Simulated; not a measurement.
# Re: stress in a strained cell

Aim: deform Re (zz strain of +3 %) and compute stress, forces and field gradients with LAPW, PAW and all-electron datasets made for the crystal.

Program: an electronic-structure code. Level of theory: DFT LDA, scalar-relativistic. These are calculated values, not measurements.

### Step 1. The structure to begin with

It takes space group P6_3/mmc (No. 194, hexagonal). The conventional cell has a = 2.603 Å, b = 2.603 Å, c = 4.162 Å, α = 90.00°, β = 90.00°, γ = 120.00°. Re (site symmetry -6m2) is surrounded by 12 Re at 2.57 to 2.60 Å.

Coordinates:

```
Re
1.0
     2.60290    0.00000    0.00000
    -1.30145    2.25418    0.00000
     0.00000    0.00000    4.16200
Re
2
Direct
  0.33333 0.66667 0.25000
  0.66667 0.33333 0.75000
```

Atoms are numbered in the order of the input: Re1, Re2.

### Step 2. After the deformation

Space group P6_3/mmc before, P6_3/mmc after.

### Step 3. LAPW, all electrons

Contents of input.yaml:

```yaml
crystal:
  lattice:
    - [2.6029010724, 0.0, 0.0]
    - [-1.3014505362, 2.2541784522, 0.0]
    - [0.0, 0.0, 4.28686]
  atoms:
    - { symbol: Re, position: [0.3333333333, 0.6666666667, 0.25] }
    - { symbol: Re, position: [0.6666666667, 0.3333333333, 0.75] }
kpoints:
  mp_grid: { grid: [14, 14, 8] }
  band_path:
    path:
      - [0.0, 0.0, 0.0]
      - [0.5, 0.0, 0.0]
      - [0.3333333333, 0.3333333333, 0.0]
      - [0.0, 0.0, 0.0]
      - [0.0, 0.0, 0.5]
      - [0.5, 0.0, 0.5]
      - [0.3333333333, 0.3333333333, 0.5]
      - [0.0, 0.0, 0.5]
      - [0.5, 0.0, 0.5]
    npoints: 5
scf:
  occupations: { method: fermi_dirac, width: 0.05 }
hamiltonian:
  xc: lda
  pseudopotentials: { kind: all_electron, lapw: { basis_error: 0.00025 } }
output:
  forces: true
  stress: true
  eigenvalues: true
```

Started as:

```sh
> dft run input.yaml --threads 1 --pin off --max-ram 3072MiB --backend cpu --events-out ev --progress --plain --runs-dir out
```

Output:

```text
LAPW: plane waves up to 9.890 Å⁻¹, error target 2.5e-4 eV per atom; small_component_spin mean_spin; Re in spheres of 1.301 Å, 45 of its electrons in bands, Dirac shells []
Engine: dft
Pseudopotentials: kind: all_electron
Pseudopotential: Re, LAPW, valence charge 45, Koelling and Harmon's equation, gaussian nucleus
Functional definition: SPW92
  exchange = slater_x
  correlation = pw_c
Crystal: 2 atoms, lattice volume = 25.153 Å³
Basis set: ecut = 372.6996584856636 eV, 391 PW (Γ), exchange–correlation at level 2
Bands: 54, of which v1, the nominal top of the filled ones, is band 45 counted from 1 (44 counted from 0)
Symmetry: 24 space group operations
Space group: P63/mmc (ITA 194), of the structure as read, at distance tolerance 2.9e-5 Å
k-points: 120 of 1568
Non-local potential: Re, projectors of the file, none
Initial density: superposition of atomic densities (chi_scale 0.1, normalization cell)
Initial wavefunctions: plane waves of lowest kinetic energy (no species holds an atomic orbital)
Functional: x = slater, c = lda
iter 1 solved again at ethr=9.83e-5 eV; its pass at ethr=1.00e-1 eV (dr2=8.85e-2 eV) is discarded
SCF iter   1: F=—  HF=-907785.040100 eV  |F-HF|=—  |Δ(HF+E_count)|=         —  Δρ=2.97e-2  dr2=8.89e-2  ethr=9.83e-5  ⟨swp⟩=3.0  Hψ=40337  notcnv=0
preconditioner: auto → Kerker (q_TF=auto, 3.374 Å⁻¹)  [metal: Δε(μ)=0.019 eV  Ē_g=37.971 eV  σ=0.050 eV  W_gap=0.10  n_scr=22 (ndim 8)  ℏωp=54.4 eV  f_vac=0.000  D(μ)=1.30/eV (n_scr^D=10)]
SCF iter   2: F=—  HF=-907784.757809 eV  |F-HF|=—  |Δ(HF+E_count)|=   2.82e-1  Δρ=1.37e-2  dr2=2.47e-2  ethr=9.83e-5  ⟨swp⟩=2.1  Hψ=20056  notcnv=0
SCF iter   3: F=—  HF=-907784.736975 eV  |F-HF|=—  |Δ(HF+E_count)|=   2.08e-2  Δρ=8.88e-3  dr2=1.19e-2  ethr=2.75e-5  ⟨swp⟩=2.0  Hψ=19007  notcnv=0
SCF iter   4: F=—  HF=-907784.733500 eV  |F-HF|=—  |Δ(HF+E_count)|=   3.48e-3  Δρ=4.79e-3  dr2=4.13e-3  ethr=1.32e-5  ⟨swp⟩=2.0  Hψ=19009  notcnv=0
iter 5 solved again at ethr=2.47e-7 eV; its pass at ethr=4.59e-6 eV (dr2=2.22e-4 eV) is discarded
SCF iter   5: F=—  HF=-907784.733162 eV  |F-HF|=—  |Δ(HF+E_count)|=   3.38e-4  Δρ=1.03e-3  dr2=2.22e-4  ethr=2.47e-7  ⟨swp⟩=2.0  Hψ=32264  notcnv=0
SCF iter   6: F=—  HF=-907784.733157 eV  |F-HF|=—  |Δ(HF+E_count)|=   5.79e-6  Δρ=2.59e-4  dr2=1.23e-5  ethr=2.46e-7  ⟨swp⟩=2.0  Hψ=19011  notcnv=0
SCF iter   7: F=—  HF=-907784.733155 eV  |F-HF|=—  |Δ(HF+E_count)|=   1.03e-6  Δρ=6.39e-5  dr2=1.01e-6  ethr=1.37e-8  ⟨swp⟩=2.0  Hψ=19011  notcnv=0
SCF iter   8: F=-907784.733155 eV  HF=-907784.733155 eV  |F-HF|=2.27e-8  |Δ(HF+E_count)|=   2.05e-7  Δρ=1.68e-5  dr2=5.60e-8  ethr=1.13e-9  ⟨swp⟩=2.0  Hψ=19011  notcnv=0
SCF 1 converged in 8 iterations: F = -907784.733155 eV  dr2 = 5.60e-8
NSCF: frozen V_eff on 41 k-points
SCF converged after 8 iterations
Free energy (F): -907784.733155 eV
Harris-Foulkes:  -907784.733155 eV  (|F-HF|=2.27e-8)
Internal energy: -907784.723456 eV  (E = F + TS)
E sigma→0 (E₀):  -907784.728306 eV
Entropy (-TS):   -0.009699 eV (-4.850 meV/atom)
Fermi energy:    36.309815 eV
--- Per-component energies (eV) ---
  E_band       = -8881.622099
  E_kinetic    = 1019854.278638
  E_xc         = -17573.267240
  E_electrostatic = -1910065.734854  (all electrons and nuclei)
  E_smearing   = -0.009699  (= −TS)
  E_closure    = 0.000000  (closes the sum)
  E_atoms      = -907759.614725  (free atoms, spherical and without spin; not in F)
  Σ components = -907784.733155   (vs F -907784.733155, Δ=0.00e0)
  Basis errors (estimates in eV, not in F): energy 5.7e-5 per atom: plane waves 4.7e-5 (2.4e-5 summed), levels above the bands 2.0e-133, relativity 1.1e-8, radial functions 1.0e-5, core shells 6.6e-8; eigenvalues (radial functions only) 2.4e-7; not estimated: angular momenta, meshes, grids; target (lapw.basis_error) 2.5e-4; muffin-tin radii Re 1.301 Å
--- Forces (eV/Å), atoms counted from 1 ---
  atom   1  Re     0.00000000     0.00000000     0.00000000
  atom   2  Re    -0.00000000    -0.00000000     0.00000000
  max |Σ_I F_I| component: 4.63e-17 eV/Å
--- Stress (GPa, compression-positive) ---
       75.352229       0.000000       0.000000
        0.000000      75.352229      -0.000000
        0.000000      -0.000000      59.913007
  P = ⅓ Tr σ = 70.2058 GPa (702.058 kbar)
--- Band table (eV; the first three rows and the last of 120) ---
  k-point 0: bands = ["-403.5248", "-403.5248", "-403.5223", "-403.5223", "-403.5223", "-403.5223", "-212.4670", "-212.4670", "-212.4669", "-212.4669", "-212.4644", "-212.4644", "-212.4631", "-212.4631", "-212.4631", "-212.4631", "-43.4582", "-43.2303", "-6.4311", "-4.6348", "-4.6348", "-4.4197", "-4.3743", "-4.3743", "-0.3503", "-0.3485", "-0.3456", "-0.3318", "-0.3318", "-0.3259", "-0.3259", "-0.3238", "-0.3238", "-0.3165", "-0.2988", "-0.2988", "-0.2854", "-0.2832", "25.4792", "28.4859", "33.9680", "34.2743", "34.2743", "35.2702", "35.2702", "36.6712", "36.6712", "37.3000", "40.4143", "40.4143", "48.1178", "49.9397", "51.7720", "54.2071"]
  k-point 1: bands = ["-403.5248", "-403.5248", "-403.5223", "-403.5223", "-403.5223", "-403.5223", "-212.4670", "-212.4670", "-212.4669", "-212.4669", "-212.4644", "-212.4644", "-212.4631", "-212.4631", "-212.4631", "-212.4631", "-43.4497", "-43.2391", "-6.3612", "-4.6251", "-4.6251", "-4.5042", "-4.3843", "-4.3843", "-0.3526", "-0.3463", "-0.3448", "-0.3349", "-0.3349", "-0.3278", "-0.3278", "-0.3194", "-0.3194", "-0.3172", "-0.2981", "-0.2981", "-0.2853", "-0.2833", "25.7015", "28.5231", "33.8481", "34.1892", "34.1892", "35.1395", "35.1395", "36.7084", "36.9611", "36.9611", "40.4417", "40.4417", "48.9017", "49.4683", "52.7900", "53.4749"]
  k-point 2: bands = ["-403.5248", "-403.5248", "-403.5223", "-403.5223", "-403.5223", "-403.5223", "-212.4670", "-212.4670", "-212.4669", "-212.4669", "-212.4644", "-212.4644", "-212.4631", "-212.4631", "-212.4631", "-212.4631", "-43.4253", "-43.2642", "-6.1596", "-4.7407", "-4.5972", "-4.5972", "-4.4129", "-4.4129", "-0.3540", "-0.3479", "-0.3393", "-0.3385", "-0.3385", "-0.3320", "-0.3320", "-0.3195", "-0.3124", "-0.3124", "-0.2972", "-0.2972", "-0.2851", "-0.2836", "26.3244", "28.5855", "33.5544", "34.0605", "34.0605", "34.8220", "34.8220", "35.3909", "37.6761", "37.6761", "40.4059", "40.4059", "49.0761", "50.8075", "52.1145", "54.6672"]
  k-point 119: bands = ["-403.5248", "-403.5248", "-403.5223", "-403.5223", "-403.5223", "-403.5223", "-212.4669", "-212.4669", "-212.4669", "-212.4669", "-212.4644", "-212.4644", "-212.4631", "-212.4631", "-212.4631", "-212.4631", "-43.1631", "-43.1631", "-6.0485", "-6.0485", "-5.5877", "-5.5877", "-4.7814", "-4.7814", "-0.3399", "-0.3399", "-0.3315", "-0.3315", "-0.3264", "-0.3264", "-0.3217", "-0.3217", "-0.3166", "-0.3166", "-0.3149", "-0.3149", "-0.3035", "-0.3035", "30.6047", "30.6047", "31.9681", "31.9681", "33.8944", "33.8944", "36.2961", "36.2961", "40.5657", "40.5657", "47.4426", "47.4426", "48.9752", "48.9752", "51.9152", "51.9152"]
```

It took 65 s on 1 thread of Arm Neoverse V2, shared host; peak memory 0.73 GiB.

In short: pressure 70.21 GPa; no gap.

### Step 4. PAW on the default files

Contents of input.yaml:

```yaml
crystal:
  lattice:
    - [2.6029010724, 0.0, 0.0]
    - [-1.3014505362, 2.2541784522, 0.0]
    - [0.0, 0.0, 4.28686]
  atoms:
    - { symbol: Re, position: [0.3333333333, 0.6666666667, 0.25] }
    - { symbol: Re, position: [0.6666666667, 0.3333333333, 0.75] }
kpoints:
  mp_grid: { grid: [14, 14, 8] }
scf:
  occupations: { method: fermi_dirac, width: 0.05 }
hamiltonian:
  xc: lda
  pseudopotentials: { kind: paw }
output:
  forces: true
  stress: true
  eigenvalues: true
  efg: { contact_densities: true }
```

Started as:

```sh
> dft run input.yaml --threads 1 --pin off --max-ram 3072MiB --backend cpu --events-out ev --progress --plain --runs-dir out
```

Output:

```text
Re: output.efg is read without spin–orbit coupling, which moves field gradients at and beside such atoms by some per cent and up to a factor of two; PAW files take it under magnetization.noncollinear and magnetization.spin_orbit
[... 1 set-up line as earlier in the session ...]
Pseudopotentials: kind: paw
Pseudopotential: Re, paw, valence charge 15, recommended cutoff 420 eV (normal)
[... 3 set-up lines as earlier in the session ...]
Crystal: 2 atoms, lattice volume = 25.153 Å³
Basis set: ecut = 420 eV, 525 PW (Γ)
Bands: 19, of which v1, the nominal top of the filled ones, is band 15 counted from 1 (14 counted from 0)
[... 2 set-up lines as earlier in the session ...]
k-points: 120 of 1568
Non-local potential: Re, projectors of the file, l = 0: 3, l = 1: 2, l = 2: 2, l = 3: 1
PAW form: soft (Blöchl's): semilocal exchange-correlation on the pseudo side does not see the compensation charge
PAW frozen core: Re, regenerated for the run's functional, and the local potential with it (the file was generated under x = pbe(κ = 0.804, μ = 0.2195149727645171), c = pbe(β = 0.06672455060314922))
PAW one-centre angular grid: Re, 590 points (default); XC on 64 Gauss nodes
Initial density: superposition of atomic densities (neutral atoms: chi_scale 0, normalization atom), corrected by the library's trained network
Initial wavefunctions: pseudopotential atomic-orbital guess
[... 1 set-up line as earlier in the session ...]
SCF iter   1: F=—  HF=-21214.604822 eV  |F-HF|=—  |Δ(HF+E_count)|=         —  Δρ=1.06e-2  dr2=9.85e-3  ethr=1.77e-3  ⟨swp⟩=5.7  Hψ=10952  notcnv=0
preconditioner: auto → none  [metal: Δε(μ)=0.031 eV  Ē_g=7.371 eV  σ=0.050 eV  W_gap=0.15  n_scr=8 (ndim 8)  ℏωp=27.7 eV  f_vac=0.000  D(μ)=1.12/eV (n_scr^D=8)  sad-step TF]
SCF iter   2: F=—  HF=-21214.604930 eV  |F-HF|=—  |Δ(HF+E_count)|=   1.08e-4  Δρ=6.25e-3  dr2=3.71e-3  ethr=3.28e-5  ⟨swp⟩=1.1  Hψ=3274  notcnv=0
SCF iter   3: F=—  HF=-21214.604575 eV  |F-HF|=—  |Δ(HF+E_count)|=   3.55e-4  Δρ=3.86e-4  dr2=1.64e-5  ethr=1.24e-5  ⟨swp⟩=2.2  Hψ=3025  notcnv=0
SCF iter   4: F=—  HF=-21214.604577 eV  |F-HF|=—  |Δ(HF+E_count)|=   2.48e-6  Δρ=1.00e-4  dr2=1.90e-6  ethr=5.47e-8  ⟨swp⟩=2.0  Hψ=3935  notcnv=0
iter 5 did not close the SCF: its close was put off for the readings that it lacked (scf_convergence_deferred on its scf_iter line)
SCF iter   5: F=-21214.604577 eV  HF=-21214.604577 eV  |F-HF|=9.42e-9  |Δ(HF+E_count)|=   5.51e-7  Δρ=1.28e-5  dr2=1.83e-8  ethr=6.32e-9  ⟨swp⟩=2.0  Hψ=3746  notcnv=0
SCF iter   6: F=-21214.604577 eV  HF=-21214.604577 eV  |F-HF|=2.18e-11  |Δ(HF+E_count)|=   7.14e-9  Δρ=1.62e-6  dr2=1.42e-10  ethr=6.09e-11  ⟨swp⟩=1.9  Hψ=7511  notcnv=0
SCF 1 converged in 6 iterations: F = -21214.604577 eV  dr2 = 1.42e-10
SCF converged after 6 iterations
Free energy (F): -21214.604577 eV
Harris-Foulkes:  -21214.604577 eV  (|F-HF|=2.18e-11)
Internal energy: -21214.594883 eV  (E = F + TS)
E sigma→0 (E₀):  -21214.599730 eV
Entropy (-TS):   -0.009694 eV (-4.847 meV/atom)
Fermi energy:    28.325284 eV
--- Per-component energies (eV) ---
  E_band       = -20.182612
  E_kinetic    = 1107.614724
  E_local      = -1266.845943  (includes V_loc(G=0)·N_el)
  E_nonlocal   = 107.938625
  E_hartree    = 475.205757
  E_xc         = -810.087552
  E_vxc        = -619.868496  (∫ρ·V_xc dr)
  E_paw        = -16805.266479  (= ΣΔE_a)
  E_vpaw       = -299.432835  (= ΣTr[D̂ρ^β])
  E_aug_tail   = -0.000138  (compensation charges beyond the density's cutoff)
  E_ewald      = -4023.792029
  E_core_change = 0.638152  (= ΣΔE_core)
  E_smearing   = -0.009694  (= −TS)
  E_closure    = 0.000000  (closes the sum)
  Σ components = -21214.604577   (vs F -21214.604577, Δ=0.00e0)
--- Forces (eV/Å), atoms counted from 1 ---
  atom   1  Re     0.00000000     0.00000000     0.00000000
  atom   2  Re    -0.00000000    -0.00000000     0.00000000
  max |Σ_I F_I| component: 1.85e-17 eV/Å
--- Stress (GPa, compression-positive) ---
       75.607254       0.000000       0.000000
       -0.000000      75.607254      -0.000000
        0.000000      -0.000000      60.169683
  P = ⅓ Tr σ = 70.4614 GPa (704.614 kbar)
--- PAW observables at the nuclei: V_zz in 10²¹ V/m², potentials from the cell's mean, atoms counted from 1 ---
  atom   1  Re V_zz =    -3.848516   η = 0.0000   by run symmetry: allowed
            electrostatic potential = -15150.903463 V   contact ρ = 9507487.632987 e/Å³
  atom   2  Re V_zz =    -3.848516   η = 0.0000   by run symmetry: allowed
            electrostatic potential = -15150.903463 V   contact ρ = 9507487.632987 e/Å³
--- Band table (eV; the first three rows and the last of 120) ---
  k-point 0: bands = ["-51.4065", "-51.1782", "-14.3961", "-12.5928", "-12.5928", "-12.3810", "-12.3351", "-12.3351", "17.4953", "20.4979", "25.9823", "26.2890", "26.2890", "27.2859", "27.2859", "28.6877", "28.6877", "29.3136", "32.4336"]
  k-point 1: bands = ["-51.3980", "-51.1871", "-14.3260", "-12.5831", "-12.5831", "-12.4656", "-12.3450", "-12.3450", "17.7178", "20.5353", "25.8622", "26.2039", "26.2039", "27.1551", "27.1551", "28.7225", "28.9779", "28.9779", "32.4612"]
  k-point 2: bands = ["-51.3736", "-51.2121", "-14.1241", "-12.7026", "-12.5555", "-12.5555", "-12.3733", "-12.3733", "18.3410", "20.5983", "25.5681", "26.0753", "26.0753", "26.8374", "26.8374", "27.4055", "29.6935", "29.6935", "32.4258"]
  k-point 119: bands = ["-51.1108", "-51.1108", "-14.0121", "-14.0121", "-13.5507", "-13.5507", "-12.7404", "-12.7404", "22.6160", "22.6160", "23.9803", "23.9803", "25.9085", "25.9085", "28.3115", "28.3115", "32.5845", "32.5845", "39.4611"]
```

Wall time 3 s (1 thread of Arm Neoverse V2, shared host); peak memory 0.36 GiB.

This run gives: pressure 70.46 GPa; no gap; Vzz Re1 -3.85 (η = 0.00) (10²¹ V/m²).

(Part 1 of 2 ends here.)
